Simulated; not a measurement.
# MoS2: maximally localised Wannier functions, part 4 of 4

Where do the localised orbitals of MoS2 sit, how far are they spread, and how do the settings change that? The runs, in order: PBE, anion s p, 6×6×6; PBE, anion s p, 4×4×4; PBE, anion s p, 8×8×8; PBE, anion p, 6×6×6; PBE, metal d and anion p, 6×6×6; PBE, metal d and anion p, disentangled, 6×6×6; PBE, metal d, 6×6×6; r2SCAN, anion s p, 6×6×6; r2SCAN, metal d, 6×6×6; HSE06, anion s p, 6×6×6 (level, trial orbitals, Wannier mesh).

unnamed code; plane waves, PAW; no spin polarisation. The steps go on from the part before.

## Step 10: r2SCAN, metal d, 6×6×6

File input.yaml:

```yaml
crystal:
  lattice:
    - [1.5875903418, 0.9165957112, 6.1939280997]
    - [-1.5875903418, 0.9165957112, 6.1939280997]
    - [0.0, -1.8331914224, 6.1939280997]
  atoms:
    - { symbol: Mo, position: [9.65174e-05, 9.65174e-05, 9.65174e-05] }
    - { symbol: S, position: [0.249790678, 0.249790678, 0.249790678] }
    - { symbol: S, position: [0.4171128046, 0.4171128046, 0.4171128046] }
kpoints:
  mp_grid: { grid: [8, 8, 8] }
  band_path:
    path:
      - [[0.0, 0.0, 0.0], [-0.5, -0.5, -0.5], [-0.5, -0.1812659676847, -0.8187340323153]]
      - [[-0.1812659676847, 0.1812659676847, -0.5], [3.902477779119e-16, -3.382617961661e-17, -0.5], [0.0, 0.0, 0.0], [4.802124408498e-16, 0.3406329838423, -0.3406329838423]]
      - [[-0.3406329838423, -3.568342832174e-17, -0.6593670161577], [-0.5, -3.284404867582e-17, -0.5], [0.0, 0.0, 0.0]]
    npoints: 10
hamiltonian:
  xc: r2scan
scf:
  occupations: { method: fixed }
  n_extra_bands: 6
output:
  forces: false
  stress: false
  eigenvalues: true
  wannier:
    kmesh: [6, 6, 6]
    projections: [{ species: Mo, l: d, shell: 4 }]
    minimise: true
    write_hr: true
    conv_tol: 1.0e-08
    max_iter: 3000
```

Started as:

```bash
$ dft run input.yaml --threads 4 --pin off --max-ram 3686MiB --backend cpu --events-out ev --progress --plain --runs-dir out
```

The log of the run, cut to the lines that bear on the results:

```text
Warning: RAYON_NUM_THREADS=4 ignored (pool sized by the plan → 4); use --threads N
[...]
scf.n_extra_bands = 6 over 13 filled bands (N_el = 26.0): the run solves 19 bands
[...]
Pseudopotentials: kind: paw
Pseudopotential: Mo, paw, valence charge 14, recommended cutoff 500 eV (meta_gga), Mo.paw
Pseudopotential: S, paw, valence charge 6, recommended cutoff 500 eV (meta_gga), S.paw
Functional definition: r2SCAN
[...]
Crystal: 3 atoms, lattice volume = 54.080 Å³
Basis set: ecut = 500 eV, 1379 PW (Γ), FFT grids on a1−a3, a2−a3, a3, exchange–correlation on 96×96×192 points (64 copies of the dense FFT grid, shifted against one another)
[...]
Wannier search: line search 1 of at most 3000: gauge-dependent spread (as the search counts it) 0.4482543 Å², largest recent change 8.7e-2 Å² and fall left 3.9e-5 Å² against conv_tol 1.0e-8 Å², 0 stops escaped
WARN: <dir> a band of the set crosses the run's gap, since the projections lie in filled bands at some points and in empty ones at others. For the bands on one side, type output.wannier.disentanglement.window
WARN: <dir> 58 periodic images of 58 elements of H(R) lie 4.88e-4 to 1.95e-3 Å beyond their element's nearest image, near the 9.77e-4 Å window within which an element is shared among its images; whether they share it moves the interpolated H(k) by 3.8e-2 eV (Frobenius norm, root mean [...]
```

Run time: 2.4 s. Hardware: 4 threads of AMD EPYC 9R45 (Zen 5), shared host; peak memory 0.56 GiB.

wannier.win names the bands that the functions span: combinations of 7-17 (counted from 1; 13 are filled). Combinations are drawn from entangled bands, so such a model needn't follow any one band.

The head of wannier.spreads.toml:

```toml
omega_i_ang2 = 14.78957910825779
omega_d_ang2 = 0.07432848248237268
omega_od_ang2 = 0.3683059648504259
omega_total_ang2 = 15.232213555590588
least_projectability = 0.49554811619094896
b_vectors_match_mmn = true
n_iter = 42
converged = true
rejected_fitted_steps = 1
```

The functions (centres in Å, on-site energies from the top of the filled bands):

```
n       x       y      z  spread (Å²)  on-site (eV)  nearest atoms  distance (Å)
1  -0.058   0.034  0.001        2.859        -1.595            Mo1          0.07
2   0.001  -0.103  0.003        3.328        -1.944            Mo1          0.10
3  -0.001   0.105  0.003        3.327        -1.947            Mo1          0.11
4   0.000  -0.067  0.001        2.859        -1.595            Mo1          0.07
5   0.058   0.033  0.001        2.859        -1.595            Mo1          0.07
```

Along the path each interpolated band stays within 1.67, 0.77, 1.09, 1.66, 1.25 eV of the nearest computed level, from the lowest band up.

Misses of an eV or more mean that the model does not follow those bands.

## Step 11: HSE06, anion s p, 6×6×6

File input.yaml:

```yaml
crystal:
  lattice:
    - [1.5875903418, 0.9165957112, 6.1939280997]
    - [-1.5875903418, 0.9165957112, 6.1939280997]
    - [0.0, -1.8331914224, 6.1939280997]
  atoms:
    - { symbol: Mo, position: [9.65174e-05, 9.65174e-05, 9.65174e-05] }
    - { symbol: S, position: [0.249790678, 0.249790678, 0.249790678] }
    - { symbol: S, position: [0.4171128046, 0.4171128046, 0.4171128046] }
kpoints:
  mp_grid: { grid: [6, 6, 6] }
  band_path:
    path:
      - [0.0, 0.0, 0.0]
      - [-0.5, -0.5, -0.5]
      - [-0.5, -0.1812659677, -0.8187340323]
      - [-0.1812659677, 0.1812659677, -0.5]
      - [0.0, 0.0, -0.5]
      - [0.0, 0.3406329838, -0.3406329838]
      - [-0.3406329838, 0.0, -0.6593670162]
      - [-0.5, 0.0, -0.5]
      - [-0.179687, 0.0, 0.179688]
      - [-0.1631393709, 0.1631393709, -0.5]
    npoints: 1
hamiltonian:
  xc: hse06
scf:
  occupations: { method: fixed }
  n_extra_bands: 6
output:
  forces: false
  stress: false
  eigenvalues: true
  wannier:
    kmesh: [6, 6, 6]
    projections: [{ species: S, l: s, shell: 3 }, { species: S, l: p, shell: 3 }]
    minimise: true
    write_hr: true
    conv_tol: 1.0e-08
    max_iter: 3000
```

Started as:

```bash
$ dft run input.yaml --threads 4 --pin off --max-ram 3686MiB --backend cpu --events-out ev --progress --plain --runs-dir out
```

The log of the run:

```text
Warning: RAYON_NUM_THREADS=4 ignored (pool sized by the plan → 4); use --threads N
basis.fft_grid_basis auto: the FFT boxes are laid along the combinations [[1, 0, -1], [0, 1, -1], [0, 0, 1]] of the cell's own vectors, 3.175, 3.175 and 6.460 Å long. The dense box has 24×24×45 points. Along the cell's own vectors, as sized, it would have 45×45×45, 3.52 times as many. Of the 6 symmetry operations that the crystal satisfies within crystal.symmetry.tolerance (time reversal apart; of a slab, those that keep its plane) the dense box along the cell's own vectors carries 6, and the one as laid loses 4 of those. basis.fft_grid_basis: typed keeps the cell's own vectors: state it where this run's energies or levels are differenced outside the engine with another run's, or held beside a run that keeps those vectors.
scf.n_extra_bands = 6 over 13 filled bands (N_el = 26.0): the run solves 19 bands
[... 4 set-up lines as earlier in the session ...]
Functional definition: HSE06
  parameter a = 0.25
  parameter omega = 0.11/bohr
  exchange = pbe_x - a*pbe_x_sr(omega) + a*exact_x_sr(omega)
  correlation = pbe_c
davidson cushion auto → on  (no smearing: the cushion is to keep the highest requested band from converging to the state above it; pin scf.eigensolver.cushion to override)
Crystal: 3 atoms, lattice volume = 54.080 Å³
Basis set: ecut = 420 eV, 1035 PW (Γ), FFT grids on a1−a3, a2−a3, a3
Bands: 19, of which v1, the nominal top of the filled ones, is band 13 counted from 1 (12 counted from 0)
[... 2 set-up lines as earlier in the session ...]
k-points: 32 of 216 (time reversal used)
[... 3 set-up lines as earlier in the session ...]
PAW frozen core: Mo, regenerated for the run's functional, and the local potential with it (the file was generated under x = pbe(κ = 0.804, μ = 0.2195149727645171), c = pbe(β = 0.06672455060314922))
PAW frozen core: S, regenerated for the run's functional, and the local potential with it (the file was generated under x = pbe(κ = 0.804, μ = 0.2195149727645171), c = pbe(β = 0.06672455060314922))
[... 4 set-up lines as earlier in the session ...]
Functional: x = pbe(κ = 0.804, μ = 0.2195149727645171), c = pbe(β = 0.06672455060314922), warm-up for x = pbe(κ = 0.804, μ = 0.2195149727645171) + 0.25 (exact − pbe) at short range (hse, ω = 0.20786987370883472 Å⁻¹), c = pbe(β = 0.06672455060314922); HSE06 as pw.x's `hse` composes it (authors' and Libxc's form: `xc: wpbeh`)
SCF iter   1: F=—  HF=-6762.768057 eV  |F-HF|=—  |Δ(HF+E_count)|=         —  Δρ=5.47e-3  dr2=3.78e-3  ethr=1.77e-3  ⟨swp⟩=8.8  Hψ=2811  notcnv=0
preconditioner: auto → none  [insulator: Δε(μ)=0.956 eV  Ē_g=9.798 eV  n_scr=16 (ndim 8)  ℏωp=21.4 eV  f_vac=0.018]
SCF iter   2: F=—  HF=-6762.772579 eV  |F-HF|=—  |Δ(HF+E_count)|=   4.52e-3  Δρ=2.87e-3  dr2=1.62e-3  ethr=1.46e-5  ⟨swp⟩=4.2  Hψ=1851  notcnv=0  defer=8
SCF iter   3: F=—  HF=-6762.775397 eV  |F-HF|=—  |Δ(HF+E_count)|=   2.82e-3  Δρ=2.39e-3  dr2=8.30e-3  ethr=6.23e-6  ⟨swp⟩=4.0  Hψ=1848  notcnv=0  recentre
iter 4 solved again at ethr=2.16e-7 eV; its pass at ethr=6.23e-6 eV (dr2=5.61e-5 eV) is discarded
SCF iter   4: F=-6762.774506 eV  HF=-6762.774546 eV  |F-HF|=3.96e-5  |Δ(HF+E_count)|=   8.51e-4  Δρ=2.39e-4  dr2=5.65e-5  ethr=2.16e-7  ⟨swp⟩=2.9  Hψ=3073  notcnv=0
SCF 1 stopped early in 4 iterations: F = -6762.774506 eV  dr2 = 5.65e-5
Initial density: handed on by an earlier stage of this run
Initial wavefunctions: those handed on with the density
Functional: x = pbe(κ = 0.804, μ = 0.2195149727645171) + 0.25 (exact − pbe) at short range (hse, ω = 0.20786987370883472 Å⁻¹), c = pbe(β = 0.06672455060314922); HSE06 as pw.x's `hse` composes it (authors' and Libxc's form: `xc: wpbeh`)
Exchange kernel: α = 0.2500, screened, ω = 0.2079 Å⁻¹, Wigner–Seitz truncation, v(0) = 1044.4313 eV·Å³, q-mesh 6×6×6, nearest image of the exchange supercell L = 19.05 Å, pair-density grid 20×20×45, without the augmentation charges, whose exchange is taken in its separable form by FFT convolution over the k-point mesh (the finest that the files' search goes to), smooth part of the exact exchange by density-matrix convolution
Frozen-core exchange: fock
SCF iter   1: F=—  HF=-6765.816884 eV  |F-HF|=—  |Δ(HF+E_count)|=         —  Δρ=1.19e-2  dr2=1.58e-1  ethr=2.17e-6  ⟨swp⟩=7.4  Hψ=3091  notcnv=0
preconditioner: auto → none  [insulator: Δε(μ)=1.465 eV  Ē_g=11.335 eV  n_scr=16 (ndim 8)  ℏωp=21.4 eV  f_vac=0.018]
SCF iter   2: F=—  HF=-6765.856050 eV  |F-HF|=—  |Δ(HF+E_count)|=   3.92e-2  Δρ=1.59e-2  dr2=4.43e-1  ethr=2.17e-6  ⟨swp⟩=5.6  Hψ=2847  notcnv=0  recentre
SCF iter   3: F=—  HF=-6765.788325 eV  |F-HF|=—  |Δ(HF+E_count)|=   6.77e-2  Δρ=3.75e-3  dr2=1.08e-2  ethr=2.17e-6  ⟨swp⟩=5.0  Hψ=2693  notcnv=0
SCF iter   4: F=—  HF=-6765.793028 eV  |F-HF|=—  |Δ(HF+E_count)|=   4.70e-3  Δρ=1.77e-3  dr2=2.30e-3  ethr=2.17e-6  ⟨swp⟩=3.8  Hψ=1996  notcnv=0
SCF iter   5: F=—  HF=-6765.792565 eV  |F-HF|=—  |Δ(HF+E_count)|=   4.62e-4  Δρ=5.05e-4  dr2=1.21e-4  ethr=2.17e-6  ⟨swp⟩=3.0  Hψ=1731  notcnv=0
SCF iter   6: F=—  HF=-6765.792882 eV  |F-HF|=—  |Δ(HF+E_count)|=   3.17e-4  Δρ=4.01e-4  dr2=2.22e-4  ethr=2.15e-7  ⟨swp⟩=3.6  Hψ=1825  notcnv=0
SCF iter   7: F=-6765.792839 eV  HF=-6765.792845 eV  |F-HF|=6.10e-6  |Δ(HF+E_count)|=   3.70e-5  Δρ=5.58e-5  dr2=7.00e-6  ethr=2.15e-7  ⟨swp⟩=3.0  Hψ=1618  notcnv=0
SCF 2 stopped early in 7 iterations: F = -6765.792839 eV  dr2 = 7.00e-6
hybrid outer 1: dexx = +8.361e-3 eV, tail = 2.39e-5 eV
Exchange kernel: α = 0.2500, screened, ω = 0.2079 Å⁻¹, Wigner–Seitz truncation, v(0) = 1044.4313 eV·Å³, q-mesh 6×6×6, nearest image of the exchange supercell L = 19.05 Å, pair-density grid 20×20×45, without the augmentation charges, whose exchange is taken in its separable form by FFT convolution over the k-point mesh (the finest that the files' search goes to), smooth part of the exact exchange by density-matrix convolution
Frozen-core exchange: fock
SCF iter   1: F=—  HF=-6765.792820 eV  |F-HF|=—  |Δ(HF+E_count)|=         —  Δρ=4.33e-5  dr2=5.75e-7  ethr=4.59e-7  ⟨swp⟩=3.0  Hψ=1435  notcnv=0
preconditioner: auto → none  [insulator: Δε(μ)=1.427 eV  Ē_g=11.281 eV  n_scr=16 (ndim 8)  ℏωp=21.4 eV  f_vac=0.019]
SCF iter   2: F=—  HF=-6765.792821 eV  |F-HF|=—  |Δ(HF+E_count)|=   3.73e-7  Δρ=2.41e-5  dr2=4.61e-7  ethr=1.87e-9  ⟨swp⟩=4.5  Hψ=1841  notcnv=0  defer=4
iter 3 solved again at ethr=3.20e-11 eV; its pass at ethr=1.62e-9 eV (dr2=8.33e-9 eV) is discarded
SCF iter   3: F=-6765.792821 eV  HF=-6765.792821 eV  |F-HF|=2.33e-9  |Δ(HF+E_count)|=   8.64e-8  Δρ=8.17e-6  dr2=1.13e-8  ethr=3.20e-11  ⟨swp⟩=3.0  Hψ=2979  notcnv=0
SCF 3 converged in 3 iterations: F = -6765.792821 eV  dr2 = 1.13e-8
hybrid outer 2: dexx = +4.692e-7 eV, tail = 3.07e-8 eV, Δε = 1.48e-3 eV (about 5.86e-5 eV left of the loop's levels)
NSCF: frozen V_eff on 10 k-points
NSCF: frozen V_eff on 34 k-points
the Wannier pass solved 34 of the 216 points of its mesh, and has the states at the others by symmetry: states obtained by the crystal's operations at points that were solved too leave a residual of 1.59e-13 eV (read by the count's bands and the next), within 5.56e-6 eV
NSCF: frozen V_eff on 34 k-points
the Wannier pass solved 34 of the 216 points of its mesh, and has the states at the others by symmetry: states obtained by the crystal's operations at points that were solved too leave a residual of 1.56e-13 eV (read by the count's bands and the next), within 5.56e-6 eV
hybrid SCF converged: 2 outer / 10 inner (+4 warm-up), last move |dexx| = 4.69e-7 eV, tail = 3.07e-8 eV
Stability not checked: this state was not tested for a lower state beside it, because the functional holds exact exchange (a hybrid, or Hartree-Fock), whose exchange loop this test does not read (fock_operator; see scf.lower_state_search)
Free energy (F): -6765.792821 eV
Frozen-core exchange: fock
Harris-Foulkes:  -6765.792821 eV  (|F-HF|=2.33e-9)
Internal energy: -6765.792821 eV  (E = F + TS)
E sigma→0 (E₀):  -6765.792821 eV
Fermi energy:    10.407425 eV
--- Per-component energies (eV) ---
  E_band       = -205.599086
  E_kinetic    = 653.939438
  E_local      = -1990.040471  (includes V_loc(G=0)·N_el)
  E_nonlocal   = 197.027954
  E_hartree    = 765.811180
  E_xc         = -303.562985
  E_vxc        = -323.251983  (∫ρ·V_xc dr)
  E_exx        = -64.409060  (= α·E_x^exact, valence–valence)
  E_paw        = -4413.885204  (= ΣΔE_a)
  E_vpaw       = -146.078711  (= ΣTr[D̂ρ^β])
  E_aug_tail   = 0.000042  (compensation charges beyond the density's cutoff)
  E_ewald      = -1610.047774
  E_core_change = -0.625942  (= ΣΔE_core)
  E_smearing   = -0.000000  (= −TS)
  E_closure    = -0.000000  (closes the sum)
  Σ components = -6765.792821   (vs F -6765.792821, Δ=0.00e0)
--- Band table (eV; the first three rows and the last of 32) ---
  k-point 0: bands = ["-55.1695", "-27.9084", "-27.6507", "-27.6507", "-6.2081", "-4.3754", "2.7122", "6.6262", "6.6262", "7.9448", "7.9448", "8.9214", "9.1821", "13.1506", "13.1506", "13.5373", "13.5373", "16.7135", "19.4438"]
  k-point 1: bands = ["-55.1579", "-27.8852", "-27.7696", "-27.6778", "-5.7565", "-4.2357", "3.2191", "5.7805", "6.6955", "7.0960", "7.3125", "8.9024", "9.1596", "12.5073", "13.1078", "13.2390", "13.8052", "18.3189", "19.9724"]
  k-point 2: bands = ["-55.1345", "-28.0014", "-27.8384", "-27.7316", "-4.6974", "-3.9137", "3.5097", "4.8626", "5.2079", "6.3837", "8.0840", "8.0882", "8.4910", "12.4612", "12.6357", "14.2892", "14.5564", "18.3020", "18.7347"]
  k-point 31: bands = ["-55.1695", "-27.9085", "-27.6507", "-27.6507", "-5.9444", "-4.8186", "3.7728", "6.5513", "6.6093", "6.6093", "7.9783", "7.9783", "10.4074", "13.2500", "13.2500", "13.3926", "13.3926", "16.8149", "19.9427"]
Wannier search: line search 1 of at most 3000: gauge-dependent spread (as the search counts it) 3.9064396 Å², largest recent change 5.2e-1 Å² and fall left 1.6e-2 Å² against conv_tol 1.0e-8 Å², 0 stops escaped
```

Run time: 2.7 min. Hardware: 4 threads of AMD EPYC 9R45 (Zen 5), shared host; peak memory 2.1 GiB.

wannier.win names the bands that the functions span: 5-6, combinations of 7-17 (counted from 1; 13 are filled). Combinations are drawn from entangled bands, so such a model needn't follow any one band.

The head of wannier.spreads.toml:

```toml
omega_i_ang2 = 11.046423154998365
omega_d_ang2 = 0.021159698173219624
omega_od_ang2 = 2.0172099677835766
omega_total_ang2 = 13.084792820955162
least_projectability = 0.7761534562780174
b_vectors_match_mmn = true
n_iter = 37
converged = true
rejected_fitted_steps = 1
```

The functions (centres in Å, on-site energies from the top of the filled bands):

```
n       x       y      z  spread (Å²)  on-site (eV)  nearest atoms  distance (Å)
1   0.000   0.000  4.258        1.596        -7.084             S2          0.38
2   0.000   0.000  8.145        1.608        -7.012             S3          0.39
3  -0.429   0.248  5.030        1.650        -6.720             S2          0.63
4   0.429   0.248  5.030        1.650        -6.720             S2          0.63
5   0.000  -0.495  5.030        1.650        -6.720             S2          0.63
6   0.433   0.250  7.367        1.644        -6.739             S3          0.63
7  -0.433   0.250  7.367        1.644        -6.739             S3          0.63
8   0.000  -0.500  7.367        1.644        -6.739             S3          0.63
```

## Step 12: Comparison

```
                                          run  functions  total spread (Å²)  invariant part (Å²)  mean spread (Å²)  largest miss of a band (eV)     time
                        PBE, anion s p, 6×6×6          8             13.318               11.246             1.665                         1.29      2 s
                        PBE, anion s p, 4×4×4          8             11.843                9.826             1.480                         1.29    1.4 s
                        PBE, anion s p, 8×8×8          8             14.053               11.989             1.757                         1.29    2.6 s
                          PBE, anion p, 6×6×6          6             13.543               13.157             2.257                         1.29    1.6 s
              PBE, metal d and anion p, 6×6×6         11             18.254               17.116             1.659                         0.04    1.8 s
PBE, metal d and anion p, disentangled, 6×6×6         11             17.099               16.181             1.554                         0.40    2.4 s
                          PBE, metal d, 6×6×6          5             15.440               14.987             3.088                         1.64    1.5 s
                     r2SCAN, anion s p, 6×6×6          8             13.111               11.054             1.639                         1.17      3 s
                       r2SCAN, metal d, 6×6×6          5             15.232               14.790             3.046                         1.67    2.4 s
                      HSE06, anion s p, 6×6×6          8             13.085               11.046             1.636                  not checked  2.7 min
```

## Step 13: Summary of results

This closing draws on all 4 parts.

```
                                                   quantity                                 value
                        total spread, PBE, anion s p, 6×6×6             13.32 Å² over 8 functions
                        total spread, PBE, anion s p, 4×4×4             11.84 Å² over 8 functions
                        total spread, PBE, anion s p, 8×8×8             14.05 Å² over 8 functions
                          total spread, PBE, anion p, 6×6×6             13.54 Å² over 6 functions
              total spread, PBE, metal d and anion p, 6×6×6            18.25 Å² over 11 functions
total spread, PBE, metal d and anion p, disentangled, 6×6×6            17.10 Å² over 11 functions
                          total spread, PBE, metal d, 6×6×6             15.44 Å² over 5 functions
                     total spread, r2SCAN, anion s p, 6×6×6             13.11 Å² over 8 functions
                       total spread, r2SCAN, metal d, 6×6×6             15.23 Å² over 5 functions
                      total spread, HSE06, anion s p, 6×6×6             13.08 Å² over 8 functions
                                   centres of the first set  0.39 to 0.62 Å from the nearest atom
```

**Reading.** With PBE, anion s p, 6×6×6 the 8 functions move off the atoms, with a mean spread of 1.66 Å²; 84 % of the total is gauge invariant. The total spread goes from 11.84 Å² on 4×4×4 to 14.05 Å² on 8×8×8: finite differences in k understate it on coarse meshes, while the largest miss of a band stays at 1.29 eV. On one set and mesh the functional gives 13.32 (PBE), 13.11 (r2SCAN), 13.08 (HSE06) Å². The disentangled models miss some band by up to 0.4 eV, which may lie outside their frozen windows.
